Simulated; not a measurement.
# PbS: band gap under strain, part 2 of 2

Plane waves, PAW. The steps go on from the part before.

## 5. +0.9 % biaxial strain in x and y, z held: PBE

The symmetry is C2/m (No. 12, monoclinic); conventional cell a = 5.955 Å, b = 5.991 Å, c = 4.218 Å, β = 134.8°, 26.72 Å³ an atom. Near Pb stand 6 S at 2.98–3.00 Å; near S stand 6 Pb at 2.98–3.00 Å.

Contents of input.yaml:

```yaml
crystal:
  lattice:
    - [2.9812687021, -2.9956266916, 0.2885572983]
    - [2.9812687021, 2.9956266916, 0.2885572983]
    - [-0.5888557884, 0.0, 5.9261748063]
  atoms:
    - { symbol: Pb, position: [0.749984829, 0.749984829, 0.7500022824] }
    - { symbol: Pb, position: [0.250015171, 0.250015171, 0.2499977176] }
    - { symbol: S, position: [0.2500755424, 0.2500755424, 0.750027957] }
    - { symbol: S, position: [0.7499244576, 0.7499244576, 0.249972043] }
kpoints:
  mp_grid: { grid: [6, 6, 4] }
  band_path:
    path:
      - [0.0, 0.0, 0.0]
      - [0.0, 0.0, 0.5]
      - [-0.4998273751, 0.4998273751, 0.5]
      - [-0.5, 0.5, 0.0]
      - [-0.5, 0.0, 0.5]
      - [-0.5, 0.0, 0.0]
      - [0.0, 0.5, 0.5]
    npoints: 1
hamiltonian:
  xc: pbe
scf:
  occupations: { method: fermi_dirac, width: 0.02 }
  n_extra_bands: 5
output:
  forces: true
  stress: true
  eigenvalues: true
```

Run with:

```bash
> dft run input.yaml --threads 4 --pin off --max-ram 4608MiB --backend cpu --events-out ev --progress --plain --runs-dir out
```

Output, cut to the lines that bear on the results:

```text
Warning: RAYON_NUM_THREADS=4 ignored (pool sized by the plan → 4); use --threads N
scf.n_extra_bands = 5 over 20 filled bands (N_el = 40.0): the run solves 25 bands
[...]
Pseudopotentials: kind: paw
Pseudopotential: Pb, paw, valence charge 14, recommended cutoff 420 eV (normal), Pb.paw
Pseudopotential: S, paw, valence charge 6, recommended cutoff 420 eV (normal), S.paw
Functional definition: PBE
[...]
Crystal: 4 atoms, lattice volume = 106.869 Å³
Basis set: ecut = 420 eV, 2085 PW (Γ), exchange–correlation on 60×60×80 points (8 copies of the dense FFT grid, shifted against one another)
Bands: 25, of which v1, the nominal top of the filled ones, is band 20 counted from 1 (19 counted from 0)
Symmetry: 4 space group operations
Space group: C2/m (ITA 12), of the structure as read, at distance tolerance 4.7e-5 Å
k-points: 47 of 144
[...]
SCF iter   1: F=—  HF=-25619.127960 eV  |F-HF|=—  |Δ(HF+E_count)|=         —  Δρ=9.25e-4  dr2=1.34e-3  ethr=1.77e-3  ⟨swp⟩=7.8  Hψ=5918  notcnv=0
[...]
SCF iter   6: F=-25619.125385 eV  HF=-25619.125385 eV  |F-HF|=6.82e-9  |Δ(HF+E_count)|=   2.80e-7  Δρ=2.38e-6  dr2=5.57e-9  ethr=2.50e-10  ⟨swp⟩=7.8  Hψ=5610  notcnv=0
[...]
NSCF: frozen V_eff on 7 k-points
SCF converged after 6 iterations
Free energy (F): -25619.125385 eV
[...]
E sigma→0 (E₀):  -25619.125384 eV
Entropy (-TS):   -0.000000 eV (-0.000 meV/atom)
Fermi energy:    8.279813 eV
[...]
--- Forces (eV/Å), atoms counted from 1 ---
  atom   1  Pb     0.00013920    -0.00000000     0.00005713
  atom   2  Pb    -0.00013920     0.00000000    -0.00005713
  atom   3  S     -0.00030335     0.00000000    -0.00024417
  atom   4  S      0.00030335    -0.00000000     0.00024417
[...]
--- Stress (GPa, compression-positive) ---
        0.497812       0.000000      -0.058372
        0.000000       0.480659       0.000000
       -0.058372       0.000000       1.622611
  P = ⅓ Tr σ = 0.8670 GPa (8.670 kbar)
--- Band table (eV; the first three rows and the last of 47) ---
[... band rows left out ...]
[...]
```

Wall time 2.2 s (4 threads of Arm Neoverse V1, shared host); peak memory 0.44 GiB.

The PBE gap is 0.43 eV, direct at L_2.

Band energies at the special points (eV, zero at the top of v, the last band that the electrons fill by count):

```csv
point,v−1,v,c,c+1
Γ,-2.03,-2.03,3.96,5.11
A,-1.59,-1.59,2.45,2.45
I_2,-0.93,-0.93,2.24,2.24
Y,-3.24,-3.24,3.98,3.98
L_2,-0.01,0.00,0.43,0.44
V_2,-0.79,-0.79,1.47,1.47
```

## 6. +0.9 % biaxial strain in x and y, z held: r2SCAN

input.yaml: that of step 5 with these lines changed.

```diff
@@ -23,5 +23,5 @@
 hamiltonian:
-  xc: pbe
+  xc: r2scan
 scf:
-  occupations: { method: fermi_dirac, width: 0.02 }
+  occupations: { method: fixed }
   n_extra_bands: 5
```

Run with:

```bash
> dft run input.yaml --threads 4 --pin off --max-ram 4608MiB --backend cpu --events-out ev --progress --plain --runs-dir out
```

Output, cut to the lines that bear on the results:

```text
Warning: RAYON_NUM_THREADS=4 ignored (pool sized by the plan → 4); use --threads N
scf.n_extra_bands = 5 over 20 filled bands (N_el = 40.0): the run solves 25 bands
[...]
Pseudopotentials: kind: paw
Pseudopotential: Pb, paw, valence charge 14, recommended cutoff 500 eV (meta_gga), Pb.paw
Pseudopotential: S, paw, valence charge 6, recommended cutoff 500 eV (meta_gga), S.paw
Functional definition: r2SCAN
[...]
Crystal: 4 atoms, lattice volume = 106.869 Å³
Basis set: ecut = 500 eV, 2721 PW (Γ), exchange–correlation on 128×128×180 points (64 copies of the dense FFT grid, shifted against one another)
Bands: 25, of which v1, the nominal top of the filled ones, is band 20 counted from 1 (19 counted from 0)
Symmetry: 4 space group operations
Space group: C2/m (ITA 12), of the structure as read, at distance tolerance 4.7e-5 Å
k-points: 47 of 144
[...]
SCF iter   1: F=—  HF=-25655.982201 eV  |F-HF|=—  |Δ(HF+E_count)|=         —  Δρ=6.13e-3  dr2=2.77e-2  dr2_τ=6.02e-3  ethr=1.77e-3  ⟨swp⟩=4.8  Hψ=4749  notcnv=0  defer=133
[...]
SCF iter   6: F=-25655.992650 eV  HF=-25655.992650 eV  |F-HF|=2.10e-8  |Δ(HF+E_count)|=   1.08e-6  Δρ=8.55e-6  dr2=6.21e-8  dr2_τ=1.89e-9  ethr=2.50e-10  ⟨swp⟩=11.0  Hψ=7529  notcnv=0
[...]
NSCF: frozen V_eff on 7 k-points
SCF converged after 6 iterations
Free energy (F): -25655.992650 eV
[...]
E sigma→0 (E₀):  -25655.992650 eV
Fermi energy:    7.945210 eV
[...]
--- Forces (eV/Å), atoms counted from 1 ---
  atom   1  Pb    -0.00000787    -0.00000000     0.00010287
  atom   2  Pb     0.00000787     0.00000000    -0.00010287
  atom   3  S     -0.00015934     0.00000000    -0.00018534
  atom   4  S      0.00015934    -0.00000000     0.00018534
[...]
--- Stress (GPa, compression-positive) ---
       -0.443644       0.000000      -0.053951
        0.000000      -0.460587       0.000000
       -0.053951       0.000000       0.654874
  P = ⅓ Tr σ = -0.0831 GPa (-0.831 kbar)
--- Band table (eV; the first three rows and the last of 47) ---
[... band rows left out ...]
[...]
```

Wall time 5.6 s (4 threads of Arm Neoverse V1, shared host); peak memory 0.63 GiB.

Gap with r2SCAN: 0.69 eV, direct (L_2).

Stress along x, y, z: -0.44, -0.46, 0.65 GPa (compression positive); off the diagonal xy, xz, yz: 0.00, -0.05, 0.00 GPa.

## 7. +0.9 % biaxial strain in x and y, z held: HSE06

input.yaml: that of step 6 with these lines changed.

```diff
@@ -11,3 +11,3 @@
 kpoints:
-  mp_grid: { grid: [6, 6, 4] }
+  mp_grid: { grid: [4, 4, 4] }
   band_path:
@@ -23,3 +23,3 @@
 hamiltonian:
-  xc: r2scan
+  xc: hse06
 scf:
```

Run with:

```bash
> dft run input.yaml --threads 4 --pin off --max-ram 4608MiB --backend cpu --events-out ev --progress --plain --runs-dir out
```

Output, cut to the lines that bear on the results:

```text
Warning: output.stress: scf.convergence.dr2_threshold = 1e-7 eV (the SCF's general default) is looser than the 4e-10 eV advised for a printed stress (1e-10 eV for each atom of the cell: 4). What an SCF threshold leaves in a stress goes as its square root, and in the free energy as the [...]
Warning: output.stress: scf.exx.energy_threshold = 1e-6 eV is looser than the 4e-8 eV advised for a stress under a hybrid functional (1e-8 eV for each atom of the cell: 4). Every SCF of the exchange loop can meet its threshold on dr2 while the loop round them stops early: no threshold on [...]
Warning: RAYON_NUM_THREADS=4 ignored (pool sized by the plan → 4); use --threads N
scf.n_extra_bands = 5 over 20 filled bands (N_el = 40.0): the run solves 25 bands
[...]
Pseudopotentials: kind: paw
Pseudopotential: Pb, paw, valence charge 14, recommended cutoff 420 eV (normal), Pb.paw
Pseudopotential: S, paw, valence charge 6, recommended cutoff 420 eV (normal), S.paw
Functional definition: HSE06
[...]
davidson cushion auto → on  (no smearing: the cushion is to keep the highest requested band from converging to the state above it; pin scf.eigensolver.cushion to override)
[...]
the search or the solves at the SCF's close seem to have found levels that the self-consistency loop had missed (the run counts 1). By its estimate they hold under 1e-12 electrons; where the run keeps them, the occupations were computed again with them
NSCF: frozen V_eff on 7 k-points
hybrid SCF converged: 2 outer / 11 inner (+4 warm-up), last move |dexx| = 2.18e-7 eV, tail = 7.84e-9 eV
Stability not checked: this state was not tested for a lower state beside it, because the functional holds exact exchange (a hybrid, or Hartree-Fock), whose exchange loop this test does not read (fock_operator; see scf.lower_state_search)
Free energy (F): -25627.347727 eV
Frozen-core exchange: fock
[...]
E sigma→0 (E₀):  -25627.347727 eV
Fermi energy:    7.773005 eV
[...]
--- Forces (eV/Å), atoms counted from 1 ---
  atom   1  Pb    -0.00019418    -0.00000000     0.00021957
  atom   2  Pb     0.00019418     0.00000000    -0.00021957
  atom   3  S     -0.00008069     0.00000000    -0.00000060
  atom   4  S      0.00008069    -0.00000000     0.00000060
[...]
--- Stress (GPa, compression-positive) ---
       -0.389986       0.000000      -0.007186
        0.000000      -0.402197       0.000000
       -0.007186       0.000000       0.281694
  P = ⅓ Tr σ = -0.1702 GPa (-1.702 kbar)
--- Band table (eV; the first three rows and the last of 24) ---
[... band rows left out ...]
[...]
```

Wall time 62 s (4 threads of Arm Neoverse V1, shared host); peak memory 2 GiB.

Gap with HSE06: 0.88 eV, direct (L_2).

## 8. Results

The summary covers parts 1 to 2. Changes of volume or cell count from the first structure of part 1.

Least gap in eV (negative: overlap), with the change from the unstrained cell in brackets:

```
                                   state  volume change (%)           PBE        r2SCAN         HSE06
             +0.7 % strain along z alone               +0.7  0.40 (+0.03)  0.66 (+0.03)  0.84 (+0.02)
+0.9 % biaxial strain in x and y, z held               +1.8  0.43 (+0.06)  0.69 (+0.06)  0.88 (+0.06)
```

The largest move of the HSE06 gap in the table is +0.065 eV, under +0.9 % biaxial strain in x and y, z held. PBE and HSE06 differ by 0.44 eV on the unstrained gap, and by at most 0.01 eV on its change: PBE follows the response to strain far better than the gap itself. Spin-orbit coupling is left out of the table, though the cell holds Pb (Z = 82); in an element this heavy it can shift bands and gaps by tenths of an eV.
